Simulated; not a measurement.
# MoS2: a γ-surface, part 2 of 3

The task, for MoS2: map the stacking-fault energy over a (0 0 -1) plane.

DFT PBE+D3(BJ), scalar-relativistic, plane waves, PAW.

### 10 At p = 0.000, q = 0.167

input.yaml reads:

```yaml
crystal:
  lattice:
    - [-1.5764743774, -2.7305337185, 0.0]
    - [1.5764743774, -2.7305337185, 0.0]
    - [0.2627457296, -0.4550889531, 17.9896049492]
  atoms:
    - { symbol: Mo, position: [1.0, 0.8816471214, 0.7101172715] }
    - { symbol: Mo, position: [0.3333333333, 0.3260915659, 0.0434506048] }
    - { symbol: Mo, position: [0.6666666667, 0.6038693436, 0.3767839382] }
    - { symbol: S, position: [1.0, 0.9227234789, 0.4636591264] }
    - { symbol: S, position: [0.3333333333, 0.2005012567, 0.7969924598] }
    - { symbol: S, position: [0.6666666667, 0.6449457011, 0.1303257931] }
    - { symbol: S, position: [1.0, 0.9516960663, 0.2898236021] }
    - { symbol: S, position: [0.3333333333, 0.2294738441, 0.6231569354] }
    - { symbol: S, position: [0.6666666667, 0.5072516219, 0.9564902687] }
basis:
  ecutwfc: 420
kpoints:
  mp_grid: { grid: [10, 10, 2] }
hamiltonian:
  xc: pbe
  dispersion: d3bj
scf:
  occupations: { method: gaussian, width: 0.05 }
output:
  forces: true
  stress: true
  eigenvalues: true
```

The run is started by

```console
> dft run input.yaml --threads 2 --pin off --max-ram 5120MiB --backend cpu --events-out ev --progress --plain --runs-dir out
```

Log (excerpt; [...] marks lines left out):

```text
[...]
SCF converged after 7 iterations
Free energy (F): -20290.871214 eV
[...]
E sigma→0 (E₀):  -20290.871214 eV
Fermi energy:    11.831928 eV
[...]
--- Forces (eV/Å), atoms counted from 1 ---
  atom   1  Mo     0.00498799    -0.00828062     0.00802902
  atom   2  Mo    -1.24091341     4.67982431     3.01884214
  atom   3  Mo    -0.00031627     0.00217334     0.00185081
[...]
  atom   5  S     -0.00542521    -0.00577283     0.01780627
  atom   6  S      0.38347438     0.06056014     0.06659699
  atom   7  S      0.00018323     0.00514289     0.00116935
  atom   8  S      0.00174888    -0.00126812    -0.00279353
[...]
--- Stress (GPa, compression-positive) ---
        0.476491       1.218115      -0.782864
        1.218115       3.123676       7.884373
       -0.782864       7.884374       5.043154
  P = ⅓ Tr σ = 2.8811 GPa (28.811 kbar)
--- Band table (eV; the first three rows and the last of 104) ---
[...]
```

It took 13 s on 2 threads of Intel Xeon 6975P-C (Granite Rapids), shared host; peak memory 0.8 GiB.

### 11 At p = 0.000, q = 0.500

input.yaml reads:

```yaml
crystal:
  lattice:
    - [-1.5764743774, -2.7305337185, 0.0]
    - [1.5764743774, -2.7305337185, 0.0]
    - [0.7882371887, -1.3652668593, 17.9896049492]
  atoms:
    - { symbol: Mo, position: [1.0, 0.6449413642, 0.7101172715] }
    - { symbol: Mo, position: [0.3333333333, 0.3116080309, 0.0434506048] }
    - { symbol: Mo, position: [0.6666666667, 0.4782746976, 0.3767839382] }
    - { symbol: S, position: [1.0, 0.7681704368, 0.4636591264] }
    - { symbol: S, position: [0.3333333333, -0.0651628966, 0.7969924598] }
    - { symbol: S, position: [0.6666666667, 0.6015037701, 0.1303257931] }
    - { symbol: S, position: [1.0, 0.855088199, 0.2898236021] }
    - { symbol: S, position: [0.3333333333, 0.0217548656, 0.6231569354] }
    - { symbol: S, position: [0.6666666667, 0.1884215323, 0.9564902687] }
basis:
  ecutwfc: 420
kpoints:
  mp_grid: { grid: [10, 10, 2] }
hamiltonian:
  xc: pbe
  dispersion: d3bj
scf:
  occupations: { method: gaussian, width: 0.05 }
output:
  forces: true
  stress: true
  eigenvalues: true
  write_density: true
  write_potential: true
  elf: true
  volumetric_format: npy
```

The run is started by

```console
> dft run input.yaml --threads 2 --pin off --max-ram 5120MiB --backend cpu --events-out ev --progress --plain --runs-dir out
```

Log:

```text
[... 33 lines left out ...]
SCF 1 converged in 8 iterations: F = -20287.385323 eV  dr2 = 9.20e-9
SCF converged after 8 iterations
Free energy (F): -20287.385323 eV
Harris-Foulkes:  -20287.385323 eV  (|F-HF|=8.69e-10)
Internal energy: -20287.384084 eV  (E = F + TS)
E sigma→0 (E₀):  -20287.384704 eV
Entropy (-TS):   -0.001239 eV (-0.138 meV/atom)
Fermi energy:    12.268764 eV
--- Per-component energies (eV) ---
  E_band       = -421.267437
  E_kinetic    = 1985.871030
  E_local      = -5635.035098  (includes V_loc(G=0)·N_el)
  E_nonlocal   = 602.910553
  E_hartree    = 2154.461748
  E_xc         = -1139.720384
  E_vxc        = -1220.555689  (∫ρ·V_xc dr)
  E_paw        = -13207.226499  (= ΣΔE_a)
  E_vpaw       = -463.383416  (= ΣTr[D̂ρ^β])
  E_aug_tail   = 0.000117  (compensation charges beyond the density's cutoff)
  E_ewald      = -5044.675951
  E_disp       = -3.969600  (pairwise vdW)
  E_smearing   = -0.001239  (= −TS)
  E_closure    = -0.000000  (closes the sum)
  Σ components = -20287.385323   (vs F -20287.385323, Δ=0.00e0)
--- Forces (eV/Å), atoms counted from 1 ---
  atom   1  Mo     0.00330526     0.00192486     0.01436802
  atom   2  Mo     6.51924095     3.76426799    15.44553496
  atom   3  Mo    -0.00179508    -0.00098561     0.01577199
  atom   4  S     -0.00029308    -0.00025690    -0.00774651
  atom   5  S     -0.01690253    -0.00986011     0.01668927
  atom   6  S      1.09707912     0.63306622    -0.00080722
  atom   7  S      0.00161356     0.00096835    -0.02658925
  atom   8  S     -0.00082963    -0.00045363    -0.01496103
  atom   9  S     -7.60141931    -4.38867151   -15.44225674
  max |Σ_I F_I| component: 3.49e-6 eV/Å
--- Stress (GPa, compression-positive) ---
        8.721629       5.178409      14.132315
        5.178409       2.742598       8.159251
       14.132315       8.159251      24.881814
  P = ⅓ Tr σ = 12.1153 GPa (121.153 kbar)
--- Band table (eV; the first three rows and the last of 104) ---
  k-point 0: bands = ["-50.0833", "-49.9363", "-49.5341", "-24.6305", "-24.2461", "-24.0990", "-24.0029", "-24.0019", "-23.8550", "-23.8545", "-23.3627", "-23.2339", "-3.6078", "-3.3389", "-3.2425", "-2.2493", "-2.1174", "-1.7141", "4.5172", "5.2117", "5.3912", "6.8700", "8.0721", "8.1263", "8.1291", "8.1786", "8.2802", "8.2802", "8.8082", "9.2529", "9.2538", "9.2951", "9.3323", "9.4070", "9.4095", "10.5487", "10.6790", "11.4495", "11.6218", "13.4208", "13.5253", "13.5273", "13.6613", "13.6613", "13.7903", "13.7981", "13.8573", "13.8955"]
  k-point 1: bands = ["-50.0833", "-49.9363", "-49.5341", "-24.6305", "-24.2461", "-24.0990", "-24.0029", "-24.0019", "-23.8550", "-23.8545", "-23.3627", "-23.2339", "-3.5870", "-3.4263", "-3.1534", "-2.3791", "-1.9401", "-1.7848", "4.6544", "4.8566", "5.6537", "6.8302", "8.0760", "8.1264", "8.1293", "8.1785", "8.2801", "8.2803", "8.6392", "9.2524", "9.2538", "9.3333", "9.4058", "9.4090", "9.7350", "10.0151", "11.0039", "11.3576", "11.6438", "13.4218", "13.5243", "13.5243", "13.6662", "13.6688", "13.7760", "13.7818", "13.8846", "13.9196"]
  k-point 2: bands = ["-50.0793", "-49.9322", "-49.5300", "-24.6287", "-24.2382", "-24.0911", "-24.0424", "-24.0118", "-23.8948", "-23.8640", "-23.3760", "-23.2638", "-3.4554", "-3.1896", "-3.1013", "-2.1796", "-2.0399", "-1.6559", "4.6922", "5.3474", "5.5521", "6.7837", "7.7871", "7.8274", "7.9480", "7.9807", "8.2860", "8.3424", "8.4384", "8.7807", "9.0153", "9.1510", "9.1753", "9.4933", "9.6420", "10.5766", "10.6466", "11.1880", "11.5541", "13.2537", "13.3835", "13.4432", "13.5333", "13.5918", "13.6157", "13.7101", "13.7682", "13.8217"]
  k-point 103: bands = ["-50.0408", "-49.8937", "-49.4919", "-24.6255", "-24.4117", "-24.2640", "-24.1624", "-24.0973", "-24.0153", "-23.9495", "-23.6295", "-23.3929", "-1.7016", "-1.5434", "-1.4173", "-1.3587", "-1.2251", "-0.6701", "4.3332", "4.7680", "4.9527", "5.6452", "5.8924", "6.0272", "6.3619", "6.5389", "6.7854", "7.2439", "7.5344", "7.6961", "8.5406", "8.5928", "9.0357", "9.7472", "9.7838", "9.9651", "10.2036", "10.2430", "12.2242", "12.7616", "13.0824", "13.2353", "13.3145", "13.5650", "13.7430", "13.9170", "14.6972", "14.9425"]
```

Wall time 18 s (2 threads of Intel Xeon 6975P-C (Granite Rapids), shared host); peak memory 0.81 GiB.

Axes a, b and c in the maps are those of this run's conventional cell (a, b, c = 5.461, 3.153, 18.196 Å).

Density in a lattice plane of the grid's cell (edges 5.46 and 18.20 Å, at 0.000 of the third edge), which holds Mo and S.

Values in e/Å³, 12 rows by 6 columns:
```
0.14 0.05 0.06 0.05 0.47 0.98
0.85 0.85 0.09 0.07 0.06 0.08
0.78 0.63 2.10 0.59 0.13 0.24
0.90 0.62 1.94 0.29 0.12 0.39
0.98 0.15 0.06 0.06 0.04 0.49
0.08 0.86 0.87 0.09 0.06 0.06
0.24 0.77 0.64 2.26 0.66 0.13
0.38 0.89 0.63 2.01 0.30 0.12
0.48 0.98 0.15 0.05 0.06 0.04
0.06 0.09 0.84 0.86 0.09 0.07
0.13 0.24 0.77 0.62 2.26 0.75
0.32 0.14 0.13 0.30 2.04 1.38
```
Columns run along the first of these edges and rows up along the second, over one cell in 6 and 12 even steps from the bottom left corner. Atoms in the plane (fractional): Mo at (0.36, 0.71), Mo at (0.69, 0.04), Mo at (0.52, 0.38), S at (0.23, 0.46), S at (0.07, 0.80), S at (0.40, 0.13), S at (0.14, 0.29), S at (0.98, 0.62), S at (0.81, 0.96).

ELF in the same plane.

Ten even steps from ' ' (0.01) to '@' (0.94):
```
##      ..%%::==
..        ++@@@@
@@@@**        ..
----%%....    ##
####--##::....++
::..##++++----::
==%%::::..  --%%
##%%..      ++%%
++  ::..      ++
..@@@@@@..      
==##..%%::....  
--====--####..--
==++++==##++..::
%%  %%++....  ..
@@@@@@..      ..
  ..  ****..    
    %%++@@**  ..
..::##++%%::::..
::------..**##::
++::....::==++%%
```
Columns run along the first of these edges and rows up along the second, over one cell in 8 and 20 even steps from the bottom left corner. Atoms in the plane (fractional): Mo at (0.36, 0.71), Mo at (0.69, 0.04), Mo at (0.52, 0.38), S at (0.23, 0.46), S at (0.07, 0.80), S at (0.40, 0.13), S at (0.14, 0.29), S at (0.98, 0.62), S at (0.81, 0.96).

Both are smooth fields of the valence electrons: close to the nuclei they are not physical.

Maxima of ELF outside the ion cores: 0.96 beside S, off the lines to its neighbours, 0.8 Å from S; 0.87 on the S–Mo line, 0.8 Å from S; 0.86 in the shell around S, 0.7 Å from S.

### 12 Variant: mp_grid.shift [0.5, 0.5, 0.5]

Edit input.yaml of step 11 so:

```diff
@@ -18,3 +18,3 @@
 kpoints:
-  mp_grid: { grid: [10, 10, 2] }
+  mp_grid: { grid: [10, 10, 2], shift: [0.5, 0.5, 0.5] }
 hamiltonian:
@@ -26,7 +26,3 @@
   forces: true
+  eigenvalues: true
   stress: true
-  eigenvalues: true
-  write_density: true
-  write_potential: true
-  elf: true
-  volumetric_format: npy
```

The run is started by

```console
> dft run input.yaml --threads 2 --pin off --max-ram 5120MiB --backend cpu --events-out ev --progress --plain --runs-dir out
```

Log (excerpt; [...] marks lines left out):

```text
Warning: crystal.symmetry: narrowed to the stabiliser of the k-point mesh — unitary ops 2 → 1; excluded 1 operation that carries a point of the 10×10×2 mesh (shift [0.5, 0.5, 0.5]) off the mesh (the run samples exactly the mesh kpoints.mp_grid names, as under crystal.symmetry.detect: [...]
Warning: RAYON_NUM_THREADS=2 ignored (pool sized by the plan → 2); use --threads N
[...]
[... 3 set-up lines as earlier in the session ...]
[...]
  atom   2  Mo     6.54796737     3.79642414    15.41991808
  atom   3  Mo    -0.00074829    -0.00038616     0.01559965
  atom   4  S     -0.00089316    -0.00042150    -0.00664039
  atom   5  S     -0.01791589    -0.01039497     0.01656757
  atom   6  S      1.09189332     0.61910452    -0.02509925
  atom   7  S      0.00123003     0.00006493    -0.02883763
  atom   8  S     -0.00111326    -0.00073677    -0.01650886
[...]
--- Stress (GPa, compression-positive) ---
        8.725695       5.153776      14.164311
        5.153777       2.830624       8.163879
       14.164312       8.163878      24.760137
  P = ⅓ Tr σ = 12.1055 GPa (121.055 kbar)
--- Band table (eV; the first three rows and the last of 100) ---
[...]
```

It took 15 s on 2 threads of Intel Xeon 6975P-C (Granite Rapids), shared host; peak memory 0.78 GiB.

| run | ending | energy change | pressure (GPa) | gap (eV) | force (eV/Å) | cycles | time |
| --- | --- | --- | --- | --- | --- | --- | --- |
| step 11 | converged | 0 | 12.1 | 0.07 | 17.76 | 8 | 18 s |
| variant | converged | -0.1 meV/atom | 12.1 | 0.04 | 17.73 | 8 | 15 s |

Changing the k-point mesh moves the energy by -0.1 meV/atom, and the gap on the mesh goes from 0.07 to 0.04 eV and the largest force goes from 17.76 to 17.73 eV/Å. Sampling errors of the energy have no fixed sign. A gap read on a mesh depends on which points the mesh holds, and a coarse mesh shifts the density too.

### 13 Point p = 0.167, q = 0.333

input.yaml reads:

```yaml
crystal:
  lattice:
    - [-1.5764743774, -2.7305337185, 0.0]
    - [1.5764743774, -2.7305337185, 0.0]
    - [0.2627457296, -1.3652668593, 17.9896049492]
  atoms:
    - { symbol: Mo, position: [0.8816471214, 0.7632942428, 0.7101172715] }
    - { symbol: Mo, position: [0.3260915659, 0.3188497984, 0.0434506048] }
    - { symbol: Mo, position: [0.6038693436, 0.5410720206, 0.3767839382] }
    - { symbol: S, position: [0.9227234789, 0.8454469579, 0.4636591264] }
    - { symbol: S, position: [0.2005012567, 0.0676691801, 0.7969924598] }
    - { symbol: S, position: [0.6449457011, 0.6232247356, 0.1303257931] }
    - { symbol: S, position: [0.9516960663, 0.9033921326, 0.2898236021] }
    - { symbol: S, position: [0.2294738441, 0.1256143549, 0.6231569354] }
    - { symbol: S, position: [0.5072516219, 0.3478365771, 0.9564902687] }
basis:
  ecutwfc: 420
kpoints:
  mp_grid: { grid: [10, 10, 2] }
hamiltonian:
  xc: pbe
  dispersion: d3bj
scf:
  occupations: { method: gaussian, width: 0.05 }
output:
  forces: true
  stress: true
  eigenvalues: true
```

The run is started by

```console
> dft run input.yaml --threads 2 --pin off --max-ram 5120MiB --backend cpu --events-out ev --progress --plain --runs-dir out
```

Log (excerpt; [...] marks lines left out):

```text
[...]
SCF converged after 8 iterations
Free energy (F): -20283.604887 eV
[...]
E sigma→0 (E₀):  -20283.604886 eV
Entropy (-TS):   -0.000002 eV (-0.000 meV/atom)
Fermi energy:    11.989202 eV
[...]
--- Forces (eV/Å), atoms counted from 1 ---
  atom   1  Mo    -0.00306641    -0.00992218     0.01547541
  atom   2  Mo     4.61923541     8.00543643    32.13918647
  atom   3  Mo    -0.00171321     0.00371981     0.02954583
[...]
  atom   5  S     -0.00417777    -0.01487289     0.05119661
  atom   6  S      0.45722169     0.87878213     0.53232415
  atom   7  S      0.00233959     0.00450113    -0.03296700
  atom   8  S     -0.00043584    -0.00157767    -0.02540166
[...]
--- Stress (GPa, compression-positive) ---
        5.182632       3.139958       8.976415
        3.139958       5.944500      15.955202
        8.976415      15.955201      53.556759
  P = ⅓ Tr σ = 21.5613 GPa (215.613 kbar)
--- Band table (eV; the first three rows and the last of 104) ---
[...]
```

Wall time 14 s (2 threads of Intel Xeon 6975P-C (Granite Rapids), shared host); peak memory 0.81 GiB.

### 14 Variant: chi_scale 0.3, lower_state_search light

Edit input.yaml of step 13 so:

```diff
@@ -24,5 +24,7 @@
   occupations: { method: gaussian, width: 0.05 }
+  initial_density: { chi_scale: 0.3 }
+  lower_state_search: light
 output:
   forces: true
+  eigenvalues: true
   stress: true
-  eigenvalues: true
```

The run is started by

```console
> dft run input.yaml --threads 2 --pin off --max-ram 5120MiB --backend cpu --events-out ev --progress --plain --runs-dir out
```

Log (excerpt; [...] marks lines left out):

```text
Warning: RAYON_NUM_THREADS=2 ignored (pool sized by the plan → 2); use --threads N
[...]
[... 4 set-up lines as earlier in the session ...]
[...]
Crystal: 9 atoms, lattice volume = 154.877 Å³
[...]
  atom   5  S     -0.00417795    -0.01487309     0.05114803
  atom   6  S      0.45721667     0.87877377     0.53232152
  atom   7  S      0.00233960     0.00450123    -0.03296865
  atom   8  S     -0.00043553    -0.00157735    -0.02536723
[...]
--- Stress (GPa, compression-positive) ---
        5.182622       3.139966       8.976426
        3.139966       5.944479      15.955229
        8.976427      15.955229      53.556753
  P = ⅓ Tr σ = 21.5613 GPa (215.613 kbar)
--- Band table (eV; the first three rows and the last of 104) ---
[...]
```

Wall time 17 s (2 threads of Intel Xeon 6975P-C (Granite Rapids), shared host); peak memory 0.78 GiB.

| run | ending | energy change | pressure (GPa) | gap (eV) | force (eV/Å) | cycles | time |
| --- | --- | --- | --- | --- | --- | --- | --- |
| step 13 | converged | 0 | 21.6 | 0.25 | 34.25 | 8 | 14 s |
| variant | converged | 0.0 meV/atom | 21.6 | 0.25 | 34.25 | 10 | 17 s |

The changed input (start and search for lower states) leaves the energy the same to the digits printed. Cost: 10 SCF cycles against 8.

### 15 p = 0.167, q = 0.667

input.yaml reads:

```yaml
crystal:
  lattice:
    - [-1.5764743774, -2.7305337185, 0.0]
    - [1.5764743774, -2.7305337185, 0.0]
    - [0.7882371887, -2.2754447655, 17.9896049492]
  atoms:
    - { symbol: Mo, position: [0.8816471214, 0.5265884857, 0.7101172715] }
    - { symbol: Mo, position: [0.3260915659, 0.3043662634, 0.0434506048] }
    - { symbol: Mo, position: [0.6038693436, 0.4154773746, 0.3767839382] }
    - { symbol: S, position: [0.9227234789, 0.6908939157, 0.4636591264] }
    - { symbol: S, position: [0.2005012567, -0.1979949732, 0.7969924598] }
    - { symbol: S, position: [0.6449457011, 0.5797828046, 0.1303257931] }
    - { symbol: S, position: [0.9516960663, 0.8067842653, 0.2898236021] }
    - { symbol: S, position: [0.2294738441, -0.0821046236, 0.6231569354] }
    - { symbol: S, position: [0.5072516219, 0.0290064875, 0.9564902687] }
basis:
  ecutwfc: 420
kpoints:
  mp_grid: { grid: [10, 10, 2] }
hamiltonian:
  xc: pbe
  dispersion: d3bj
scf:
  occupations: { method: gaussian, width: 0.05 }
output:
  forces: true
  stress: true
  eigenvalues: true
```

The run is started by

```console
> dft run input.yaml --threads 2 --pin off --max-ram 5120MiB --backend cpu --events-out ev --progress --plain --runs-dir out
```

Log (excerpt; [...] marks lines left out):

```text
[...]
SCF converged after 8 iterations
Free energy (F): -20287.492952 eV
[...]
E sigma→0 (E₀):  -20287.492669 eV
Entropy (-TS):   -0.000566 eV (-0.063 meV/atom)
Fermi energy:    11.894703 eV
[...]
--- Forces (eV/Å), atoms counted from 1 ---
  atom   1  Mo    -0.01142895     0.00659474     0.03233294
  atom   2  Mo     7.22803246    -4.17309645    14.74527834
  atom   3  Mo     0.00777261    -0.00449687     0.02502444
[...]
  atom   5  S     -0.02017226     0.01164210     0.02811873
  atom   6  S      0.84548927    -0.48815463     0.21217466
  atom   7  S      0.01184981    -0.00683244    -0.01214132
  atom   8  S     -0.00093112     0.00054551    -0.01914426
[...]
--- Stress (GPa, compression-positive) ---
        6.935754      -2.262106      14.686415
       -2.262106       4.323705      -8.479189
       14.686415      -8.479189      24.463053
  P = ⅓ Tr σ = 11.9075 GPa (119.075 kbar)
--- Band table (eV; the first three rows and the last of 104) ---
[...]
```

It took 15 s on 2 threads of Intel Xeon 6975P-C (Granite Rapids), shared host; peak memory 0.79 GiB.

(Part 2 of 3 ends here.)
